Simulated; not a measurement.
# GaP: S on a P site

Aim: put S on a P site into a supercell of GaP, relax it, and see where its spin, its levels and any extra charge sit.

Computed with an electronic-structure code (DFT PBE, scalar-relativistic, plane waves, PAW, unless a step's input says otherwise).

### 1 The starting structure

It takes space group F-43m (No. 216, cubic). The conventional cell has a = 5.451 Å, b = 5.451 Å, c = 5.451 Å, α = 90.00°, β = 90.00°, γ = 90.00°. Ga (site symmetry -43m) is surrounded by 4 P at 2.36 Å. Around P (site symmetry -43m) lie 4 Ga at 2.36 Å.

As a file:

```
CELL_PARAMETERS angstrom
0.00000 8.17575 8.17575
8.17575 0.00000 8.17575
8.17575 8.17575 0.00000
ATOMIC_POSITIONS crystal
Ga 0.00000 0.00000 0.00000
Ga 0.00000 0.00000 0.33333
Ga 0.00000 0.00000 0.66667
Ga 0.00000 0.33333 0.00000
Ga 0.00000 0.33333 0.33333
Ga 0.00000 0.33333 0.66667
Ga 0.00000 0.66667 0.00000
Ga 0.00000 0.66667 0.33333
Ga 0.00000 0.66667 0.66667
Ga 0.33333 0.00000 0.00000
Ga 0.33333 0.00000 0.33333
Ga 0.33333 0.00000 0.66667
Ga 0.33333 0.33333 0.00000
Ga 0.33333 0.33333 0.33333
Ga 0.33333 0.33333 0.66667
Ga 0.33333 0.66667 0.00000
Ga 0.33333 0.66667 0.33333
Ga 0.33333 0.66667 0.66667
Ga 0.66667 0.00000 0.00000
Ga 0.66667 0.00000 0.33333
Ga 0.66667 0.00000 0.66667
Ga 0.66667 0.33333 0.00000
Ga 0.66667 0.33333 0.33333
Ga 0.66667 0.33333 0.66667
Ga 0.66667 0.66667 0.00000
Ga 0.66667 0.66667 0.33333
Ga 0.66667 0.66667 0.66667
P 0.08333 0.08333 0.08333
P 0.08333 0.08333 0.41667
P 0.08333 0.08333 0.75000
P 0.08333 0.41667 0.08333
P 0.08333 0.41667 0.41667
P 0.08333 0.41667 0.75000
P 0.08333 0.75000 0.08333
P 0.08333 0.75000 0.41667
P 0.08333 0.75000 0.75000
P 0.41667 0.08333 0.08333
P 0.41667 0.08333 0.41667
P 0.41667 0.08333 0.75000
P 0.41667 0.41667 0.08333
P 0.41667 0.41667 0.41667
P 0.41667 0.41667 0.75000
P 0.41667 0.75000 0.08333
P 0.41667 0.75000 0.41667
P 0.41667 0.75000 0.75000
P 0.75000 0.08333 0.08333
P 0.75000 0.08333 0.41667
P 0.75000 0.08333 0.75000
P 0.75000 0.41667 0.08333
P 0.75000 0.41667 0.41667
P 0.75000 0.41667 0.75000
P 0.75000 0.75000 0.08333
P 0.75000 0.75000 0.41667
P 0.75000 0.75000 0.75000
```

The runs take a perfect supercell of 54 atoms; the defect goes to fractional position (0.083, 0.083, 0.083).

### 2 The perfect supercell

input.yaml

```yaml
crystal:
  lattice:
    - [0.0, 8.17575, 8.17575]
    - [8.17575, 0.0, 8.17575]
    - [8.17575, 8.17575, 0.0]
  atoms:
    - { symbol: Ga, position: [0.0, 0.0, 0.0] }
    - { symbol: Ga, position: [0.0, 0.0, 0.333333] }
    - { symbol: Ga, position: [0.0, 0.0, 0.666667] }
    - { symbol: Ga, position: [0.0, 0.333333, 0.0] }
    - { symbol: Ga, position: [0.0, 0.333333, 0.333333] }
    - { symbol: Ga, position: [0.0, 0.333333, 0.666667] }
    - { symbol: Ga, position: [0.0, 0.666667, 0.0] }
    - { symbol: Ga, position: [0.0, 0.666667, 0.333333] }
    - { symbol: Ga, position: [0.0, 0.666667, 0.666667] }
    - { symbol: Ga, position: [0.333333, 0.0, 0.0] }
    - { symbol: Ga, position: [0.333333, 0.0, 0.333333] }
    - { symbol: Ga, position: [0.333333, 0.0, 0.666667] }
    - { symbol: Ga, position: [0.333333, 0.333333, 0.0] }
    - { symbol: Ga, position: [0.333333, 0.333333, 0.333333] }
    - { symbol: Ga, position: [0.333333, 0.333333, 0.666667] }
    - { symbol: Ga, position: [0.333333, 0.666667, 0.0] }
    - { symbol: Ga, position: [0.333333, 0.666667, 0.333333] }
    - { symbol: Ga, position: [0.333333, 0.666667, 0.666667] }
    - { symbol: Ga, position: [0.666667, 0.0, 0.0] }
    - { symbol: Ga, position: [0.666667, 0.0, 0.333333] }
    - { symbol: Ga, position: [0.666667, 0.0, 0.666667] }
    - { symbol: Ga, position: [0.666667, 0.333333, 0.0] }
    - { symbol: Ga, position: [0.666667, 0.333333, 0.333333] }
    - { symbol: Ga, position: [0.666667, 0.333333, 0.666667] }
    - { symbol: Ga, position: [0.666667, 0.666667, 0.0] }
    - { symbol: Ga, position: [0.666667, 0.666667, 0.333333] }
    - { symbol: Ga, position: [0.666667, 0.666667, 0.666667] }
    - { symbol: P, position: [0.083333, 0.083333, 0.083333] }
    - { symbol: P, position: [0.083333, 0.083333, 0.416667] }
    - { symbol: P, position: [0.083333, 0.083333, 0.75] }
    - { symbol: P, position: [0.083333, 0.416667, 0.083333] }
    - { symbol: P, position: [0.083333, 0.416667, 0.416667] }
    - { symbol: P, position: [0.083333, 0.416667, 0.75] }
    - { symbol: P, position: [0.083333, 0.75, 0.083333] }
    - { symbol: P, position: [0.083333, 0.75, 0.416667] }
    - { symbol: P, position: [0.083333, 0.75, 0.75] }
    - { symbol: P, position: [0.416667, 0.083333, 0.083333] }
    - { symbol: P, position: [0.416667, 0.083333, 0.416667] }
    - { symbol: P, position: [0.416667, 0.083333, 0.75] }
    - { symbol: P, position: [0.416667, 0.416667, 0.083333] }
    - { symbol: P, position: [0.416667, 0.416667, 0.416667] }
    - { symbol: P, position: [0.416667, 0.416667, 0.75] }
    - { symbol: P, position: [0.416667, 0.75, 0.083333] }
    - { symbol: P, position: [0.416667, 0.75, 0.416667] }
    - { symbol: P, position: [0.416667, 0.75, 0.75] }
    - { symbol: P, position: [0.75, 0.083333, 0.083333] }
    - { symbol: P, position: [0.75, 0.083333, 0.416667] }
    - { symbol: P, position: [0.75, 0.083333, 0.75] }
    - { symbol: P, position: [0.75, 0.416667, 0.083333] }
    - { symbol: P, position: [0.75, 0.416667, 0.416667] }
    - { symbol: P, position: [0.75, 0.416667, 0.75] }
    - { symbol: P, position: [0.75, 0.75, 0.083333] }
    - { symbol: P, position: [0.75, 0.75, 0.416667] }
    - { symbol: P, position: [0.75, 0.75, 0.75] }
basis:
  ecutwfc: 420
  fft_grid_basis: typed
kpoints:
  mp_grid: { grid: [1, 1, 1] }
hamiltonian:
  xc: pbe
  pseudopotentials: { kind: paw }
scf:
  occupations: { method: gaussian, width: 0.05 }
output:
  forces: true
  stress: false
  eigenvalues: true
  bader: false
  write_density: true
  volumetric_format: npy
```

Command:

```
> dft run input.yaml --threads 8 --pin off --max-ram 16384MiB --backend cpu --events-out ev --progress --plain --runs-dir out
```

The log of the run, cut to the lines that bear on the results:

```text
Warning: the atoms were moved onto the symmetric positions of the space group found under crystal.symmetry.tolerance 1.0e-5 (fractional; no operation is sought that the atoms, as they stand in a round, miss by more than twice it, and no atom is moved by as much as it), and the run uses [...]
Warning: RAYON_NUM_THREADS=8 ignored (pool sized by the plan → 8); use --threads N
[...]
Pseudopotentials: kind: paw
Pseudopotential: Ga, paw, valence charge 13, recommended cutoff 420 eV (normal), Ga.paw
Pseudopotential: P, paw, valence charge 5, recommended cutoff 420 eV (normal), P.paw
Functional definition: PBE
[...]
Crystal: 54 atoms, lattice volume = 1092.981 Å³
Basis set: ecut = 420 eV, 21331 PW (Γ), exchange–correlation on 160×160×160 points (8 copies of the dense FFT grid, shifted against one another)
[...]
k-points: 1
[...]
SCF iter   1: F=—  HF=-122554.375161 eV  |F-HF|=—  |Δ(HF+E_count)|=         —  Δρ=4.86e-3  dr2=3.73e-1  ethr=1.77e-3  ⟨swp⟩=9.0  Hψ=1367  notcnv=0
[...]
SCF iter   8: F=-122554.278903 eV  HF=-122554.278903 eV  |F-HF|=1.01e-8  |Δ(HF+E_count)|=   3.11e-7  Δρ=5.12e-7  dr2=1.90e-9  ethr=1.03e-11  ⟨swp⟩=2.0  Hψ=792  notcnv=0
[...]
SCF converged after 8 iterations
Free energy (F): -122554.278903 eV
[...]
E sigma→0 (E₀):  -122554.278903 eV
Fermi energy:    8.056502 eV
[...]
--- Forces (eV/Å), atoms counted from 1 ---
  atom   1  Ga     0.00000000     0.00000000     0.00000000
  atom   2  Ga     0.00000000    -0.00000000     0.00000000
  atom   3  Ga     0.00000000     0.00000000     0.00000000
  atom   4  Ga     0.00000000    -0.00000000     0.00000000
  atom   5  Ga     0.00000000    -0.00000000     0.00000000
  atom   6  Ga     0.00000000     0.00000000     0.00000000
  atom   7  Ga     0.00000000    -0.00000000     0.00000000
  atom   8  Ga     0.00000000    -0.00000000     0.00000000
[...]
--- Band table (eV) ---
[...]
```

Wall time 7.8 s (8 threads of Intel Xeon Platinum 8259CL at 2.50GHz (Skylake/Cascade Lake), shared host); peak memory 1.4 GiB.

### 3 Relaxing the defect cell

Atoms within 3.2 Å of the site are nudged at random by about 0.03 Å and given small starting moments, so that symmetry and spin can break.

Edit input.yaml of step 2 so:

```diff
@@ -6,6 +6,6 @@
   atoms:
-    - { symbol: Ga, position: [0.0, 0.0, 0.0] }
-    - { symbol: Ga, position: [0.0, 0.0, 0.333333] }
+    - { symbol: Ga, position: [-0.0032496513, 0.0011918516, 0.0042400706], spin: 0.5 }
+    - { symbol: Ga, position: [0.0001031167, -0.0012123983, 0.335098066], spin: 0.5 }
     - { symbol: Ga, position: [0.0, 0.0, 0.666667] }
-    - { symbol: Ga, position: [0.0, 0.333333, 0.0] }
+    - { symbol: Ga, position: [-0.0048038447, 0.3352745501, 0.0026165124], spin: 0.5 }
     - { symbol: Ga, position: [0.0, 0.333333, 0.333333] }
@@ -15,3 +15,3 @@
     - { symbol: Ga, position: [0.0, 0.666667, 0.666667] }
-    - { symbol: Ga, position: [0.333333, 0.0, 0.0] }
+    - { symbol: Ga, position: [0.3331083413, 0.001466268, 0.0035640625], spin: 0.5 }
     - { symbol: Ga, position: [0.333333, 0.0, 0.333333] }
@@ -33,3 +33,3 @@
     - { symbol: Ga, position: [0.666667, 0.666667, 0.666667] }
-    - { symbol: P, position: [0.083333, 0.083333, 0.083333] }
+    - { symbol: S, position: [0.0813726806, 0.0842822894, 0.0858685015], spin: 0.5 }
     - { symbol: P, position: [0.083333, 0.083333, 0.416667] }
@@ -60,2 +60,4 @@
     - { symbol: P, position: [0.75, 0.75, 0.75] }
+magnetization:
+  spin_polarized: true
 basis:
@@ -73,5 +75,10 @@
   stress: false
-  eigenvalues: true
+  eigenvalues: false
   bader: false
-  write_density: true
+  write_density: false
   volumetric_format: npy
+  populations: true
+relax:
+  adjacent_minimum: "off"
+  max_steps: 25
+  f_tol: 0.05
```

Command:

```
> dft run input.yaml --threads 8 --pin off --max-ram 16384MiB --backend cpu --events-out ev --progress --plain --runs-dir out
```

The log of the run, cut to the lines that bear on the results:

```text
settings of this run that can trade accuracy for cost: output.eigenvalues: false. Do not mix this run's numbers with those of runs without the same settings; the input reference describes each key
Warning: RAYON_NUM_THREADS=8 ignored (pool sized by the plan → 8); use --threads N
[...]
Pseudopotentials: kind: paw
Pseudopotential: Ga, paw, valence charge 13, recommended cutoff 420 eV (normal), Ga.paw
[...]
    45      P      5.0380     0.0094
    46      P      5.0383     0.0092
    47      P      5.0424    -0.0020
    48      P      5.0383     0.0092
    49      P      5.0476    -0.0002
    50      P      5.0475    -0.0002
    51      P      5.0426    -0.0021
    52      P      5.0475    -0.0002
    53      P      5.0424    -0.0020
  spilling = 0.002702 (of n_electrons = 487.000000)
settings of this run that can trade accuracy for cost: output.eigenvalues: false. Do not mix this run's numbers with those of runs without the same settings; the input reference describes each key
```

It took 30 s on 8 threads of Intel Xeon Platinum 8259CL at 2.50GHz (Skylake/Cascade Lake), shared host; peak memory 2.2 GiB.

| step | energy from step 1 (eV) | largest force component (eV/Å) |
| --- | --- | --- |
| 1 | 0.000 | 0.842 |
| 2 | -0.124 | 0.260 |
| 3 | -0.139 | 0.022 |
| 4 | -0.139 | 0.022 |

(Part 1 of 4 ends here.)
